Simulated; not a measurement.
**Co(SH)2 (CoH₂S₂) (quartet): a spread of methods and bases**

Aim: run Co(SH)2 (CoH₂S₂) (quartet) under a spread of inputs, and see what each costs and gives.

Computed with an electronic-structure code, Gaussian basis. Level: the settings change from run to run.

### Step 1. The relaxed structure

An earlier r2SCAN-D4 in a triple-zeta def2 set relaxation fixed the geometry.

5 atoms, charge 0, spin multiplicity 4.

Atoms are counted from 1 here; the program's logs count them from 0.

Bond lengths: Co1–S2 2.160 Å, Co1–S4 2.160 Å, S2–H3 1.349 Å, S4–H5 1.349 Å. Angles: S2–Co1–S4 179.8°, Co1–S2–H3 96.4°, Co1–S4–H5 96.5°.

### Step 2. wPBEh/def2-SVPD

Contents of in.yaml:

```yaml
crystal:
  periodic: [false, false, false]
  atoms:
    - {symbol: Co, position_ang: [-0.000555, -0.002522, 0.000879]}
    - {symbol: S, position_ang: [-0.014345, -0.037217, 2.160413]}
    - {symbol: H, position_ang: [1.213019, 0.497219, 2.327079]}
    - {symbol: S, position_ang: [0.014047, 0.038540, -2.158635]}
    - {symbol: H, position_ang: [-1.212155, -0.496019, -2.329745]}
basis:
  gaussian: {orbitals: def2-SVPD}
magnetization: {spin_polarized: true, initial_magnetization: 3}
hamiltonian: {xc: {name: wPBEh}}
scf: {omitted_lower_state_checks: [starts]}
output: {forces: true}
```

Command:

```
$ dft run in.yaml --threads 4 --pin off --events-out ev --progress --plain --max-ram 3916MiB
```

Standard output, cut to the lines that bear on the results:

```text
Functional definition: wPBEh
  name "wPBEh"
  cite "Heyd, Scuseria & Ernzerhof, J. Chem. Phys. 118, 8207 (2003) doi:10.1063/1.1564060"
  cite "Krukau, Vydrov, Izmaylov & Scuseria, J. Chem. Phys. 125, 224106 (2006) doi:10.1063/1.2404663"
  cite "Heyd & Scuseria, J. Chem. Phys. 120, 7274 (2004) doi:10.1063/1.1668634"
  cite "Ernzerhof & Perdew, J. Chem. Phys. 109, 3313 (1998) doi:10.1063/1.476928"
  cite "Perdew, Burke & Ernzerhof, Phys. Rev. Lett. 77, 3865 (1996) doi:10.1103/PhysRevLett.77.3865"
  parent pbe
[...]
1006 factors; integrals over basis functions are off by at most 1.2e-3 eV
111 factors; integrals over basis functions are off by at most 1.3e-6 eV
[...]
mean field -59308.21952904 eV, -2179.5368671373 hartree, gradient 5.4e-6 eV, S^2 3.762579; 0 other end points of the search recorded, 0 dependent functions left out
[...]
reference -59308.21958312 eV, -2179.5368691247 hartree; 32, 29 occupied and 72, 75 virtual orbitals, 1006 factors
Total energy: -59308.21958312 eV, -2179.5368691247 hartree
Atom 0 at    -0.000555    -0.002522     0.000879 Å, force    -0.000500     0.000490    -0.001824 eV/Å
Atom 1 at    -0.014345    -0.037217     2.160413 Å, force    -0.152174    -0.073128     0.410431 eV/Å
Atom 2 at     1.213019     0.497219     2.327079 Å, force     0.147628     0.064526     0.017313 eV/Å
Atom 3 at     0.014047     0.038540    -2.158635 Å, force     0.163071     0.076863    -0.408141 eV/Å
Atom 4 at    -1.212155    -0.496019    -2.329745 Å, force    -0.158025    -0.068752    -0.017779 eV/Å
Dipole moment:    -0.000313    -0.001895    -0.000338 e Å
Checks for a lower state left out: starts
```

It took 7.5 s on 4 threads of Arm Neoverse V2, shared host.

Largest force 0.446 eV/Å, dipole 0.01 D, ⟨S²⟩ 3.763.

### Step 3. r2SCAN50/def2-SVPD

Options: atoms shaken by 0.03 Å, D4 dispersion, the search for lower states set to off.

Contents of in.yaml:

```yaml
crystal:
  periodic: [false, false, false]
  atoms:
    - {symbol: Co, position_ang: [-0.008062, 0.025061, 0.003851]}
    - {symbol: S, position_ang: [-0.043794, -0.050570, 2.162335]}
    - {symbol: H, position_ang: [1.176078, 0.580113, 2.341992]}
    - {symbol: S, position_ang: [0.021372, 0.044781, -2.219314]}
    - {symbol: H, position_ang: [-1.170405, -0.495212, -2.361611]}
basis:
  gaussian: {orbitals: def2-SVPD}
magnetization: {spin_polarized: true, initial_magnetization: 3}
hamiltonian: {xc: {name: r2SCAN50}, dispersion: d4}
scf: {lower_state_search: off}
```

The command is unchanged.

Standard output, cut to the lines that bear on the results:

```text
Functional definition: r2SCAN50
  name "r2SCAN50"
  cite "Bursch, Neugebauer, Ehlert & Grimme, J. Chem. Phys. 156, 134105 (2022) doi:10.1063/5.0086040"
  cite "Furness, Kaplan, Ning, Perdew & Sun, J. Phys. Chem. Lett. 11, 8208 (2020) doi:10.1021/acs.jpclett.0c02405"
  cite "Furness, Kaplan, Ning, Perdew & Sun, J. Phys. Chem. Lett. 11, 9248 (2020) doi:10.1021/acs.jpclett.0c03077"
  parent r2scan
[...]
1008 factors; integrals over basis functions are off by at most 9.8e-4 eV
[...]
mean field -59316.72301346 eV, -2179.8493644259 hartree, gradient 2.8e-6 eV, S^2 3.763703; 0 other end points of the search recorded, 0 dependent functions left out
reference -59316.72303534 eV, -2179.8493652296 hartree; 32, 29 occupied and 72, 75 virtual orbitals, 1008 factors
Total energy: -59316.75764998 eV, -2179.8506372945 hartree
Checks for a lower state left out: stability, starts, cluster_reference, orbital_swaps, neighbouring_geometries, increment
```

It took 7 s on 4 threads of Arm Neoverse V2, shared host.

⟨S²⟩ 3.764.

### Step 4. r2SCAN50/6-31G

Set apart from the defaults: charge -1, multiplicity 1, coordinates scaled by 0.92.

Contents of in.yaml:

```yaml
crystal:
  periodic: [false, false, false]
  atoms:
    - {symbol: Co, position_ang: [-0.000511, -0.002321, 0.000808]}
    - {symbol: S, position_ang: [-0.013198, -0.034240, 1.987580]}
    - {symbol: H, position_ang: [1.115977, 0.457441, 2.140912]}
    - {symbol: S, position_ang: [0.012923, 0.035456, -1.985945]}
    - {symbol: H, position_ang: [-1.115183, -0.456338, -2.143365]}
basis:
  gaussian: {orbitals: 6-31G}
total_charge: -1
hamiltonian: {xc: {name: r2SCAN50}}
scf: {omitted_lower_state_checks: [starts]}
output: {forces: true}
```

The command is unchanged.

Standard output, cut to the lines that bear on the results:

```text
Functional definition: r2SCAN50
  name "r2SCAN50"
  cite "Bursch, Neugebauer, Ehlert & Grimme, J. Chem. Phys. 156, 134105 (2022) doi:10.1063/5.0086040"
  cite "Furness, Kaplan, Ning, Perdew & Sun, J. Phys. Chem. Lett. 11, 8208 (2020) doi:10.1021/acs.jpclett.0c02405"
  cite "Furness, Kaplan, Ning, Perdew & Sun, J. Phys. Chem. Lett. 11, 9248 (2020) doi:10.1021/acs.jpclett.0c03077"
  parent r2scan
[...]
627 factors; integrals over basis functions are off by at most 2.0e-4 eV
[...]
mean field -59316.89171712 eV, -2179.8555641709 hartree, gradient 1.1e-7 eV, S^2 0.000000; 0 other end points of the search recorded, 0 dependent functions left out
[...]
reference -59316.89172460 eV, -2179.8555644457 hartree; 31, 31 occupied and 28, 28 virtual orbitals, 627 factors
Total energy: -59316.89172460 eV, -2179.8555644457 hartree
Atom 0 at    -0.000511    -0.002321     0.000808 Å, force    -0.001855    -0.004447    -0.002834 eV/Å
Atom 1 at    -0.013198    -0.034240     1.987580 Å, force    -3.824417    -1.722974     3.481878 eV/Å
Atom 2 at     1.115977     0.457441     2.140912 Å, force     4.010138     1.741553     0.920698 eV/Å
Atom 3 at     0.012923     0.035456    -1.985945 Å, force     3.839353     1.733343    -3.462029 eV/Å
Atom 4 at    -1.115183    -0.456338    -2.143365 Å, force    -4.023219    -1.747475    -0.937712 eV/Å
Dipole moment:    -0.000417    -0.000585    -0.000789 e Å
Checks for a lower state left out: starts
```

Run time: 8 s. Hardware: 4 threads of Arm Neoverse V2, shared host.

Largest force 5.453 eV/Å.

### Step 5. RPBE/def2-mTZVP

Set apart from the defaults: restricted open-shell orbitals, coordinates scaled by 0.96, a point charge of -1.00 e beside it, D4 dispersion, relativity set to scalar, the search for lower states set to full.

Contents of in.yaml:

```yaml
crystal:
  periodic: [false, false, false]
  atoms:
    - {symbol: Co, position_ang: [-0.000533, -0.002421, 0.000843]}
    - {symbol: S, position_ang: [-0.013772, -0.035728, 2.073996]}
    - {symbol: H, position_ang: [1.164498, 0.477330, 2.233996]}
    - {symbol: S, position_ang: [0.013485, 0.036998, -2.072290]}
    - {symbol: H, position_ang: [-1.163669, -0.476178, -2.236555]}
basis:
  gaussian: {orbitals: def2-mTZVP, point_charges: [{charge: -1.00, position_ang: [5.716, 0.869, 0.444]}]}
magnetization: {spin_polarized: false, initial_magnetization: 3}
hamiltonian: {xc: {name: RPBE}, dispersion: d4, pseudopotentials: {relativity: scalar}}
scf: {lower_state_search: full}
output: {forces: true}
```

Launched as before.

Standard output, cut to the lines that bear on the results:

```text
Functional definition: RPBE
  name "RPBE"
  cite "Hammer, Hansen & Nørskov, Phys. Rev. B 59, 7413 (1999) doi:10.1103/PhysRevB.59.7413"
  cite "Perdew, Burke & Ernzerhof, Phys. Rev. Lett. 77, 3865 (1996) doi:10.1103/PhysRevLett.77.3865"
[...]
895 factors; their error is unknown
[...]
mean field -59615.18899237 eV, -2190.8177868433 hartree, gradient 2.7e-6 eV, S^2 3.750000; 17 other end points of the search recorded, 0 dependent functions left out
[...]
reference -59615.18903104 eV, -2190.8177882643 hartree; 32, 29 occupied and 51, 54 virtual orbitals, 895 factors
Total energy: -59615.53965593 eV, -2190.8306734912 hartree
Relativity: scalar
Atom 0 at    -0.000533    -0.002421     0.000843 Å, force     0.226351     0.023733     0.028546 eV/Å
Atom 1 at    -0.013772    -0.035728     2.073996 Å, force    -2.012087    -0.840978     1.368780 eV/Å
Atom 2 at     1.164498     0.477330     2.233996 Å, force     1.991760     0.816709     0.293890 eV/Å
Atom 3 at     0.013485     0.036998    -2.072290 Å, force     1.908611     0.877686    -1.378313 eV/Å
Atom 4 at    -1.163669    -0.476178    -2.236555 Å, force    -2.029582    -0.875702    -0.335307 eV/Å
Dipole moment:     0.156784     0.026593     0.042733 e Å
```

Wall time 14 s (4 threads of Arm Neoverse V2, shared host).

Largest force 2.575 eV/Å, dipole 0.79 D.

### Step 6. The runs in one table

```tsv
level	charge	multiplicity	geometry	functions	energy (eV)	time
wPBEh/def2-SVPD	0	4	relaxed	104	-59308.220	7.5 s
r2SCAN50/def2-SVPD	0	4	shaken	104	-59316.758	7 s
r2SCAN50/6-31G	-1	1	scaled	59	-59316.892	8 s
RPBE/def2-mTZVP	0	4	scaled, point charge	83	-59615.540	14 s
```

### Step 7. What came out

| quantity | value |
| --- | --- |
| runs | 4 |
| quickest | r2SCAN50/def2-SVPD, 7 s |
| slowest | RPBE/def2-mTZVP, 14 s |

What this shows: The runs differ in state or geometry as well as level, so their energies can't be set against each other. The times lie within a factor of two. At the r2SCAN-D4/def2-TZVP geometry and in the same state, the sound runs without point charges leave forces up to 0.45 eV/Å (wPBEh/def2-SVPD).
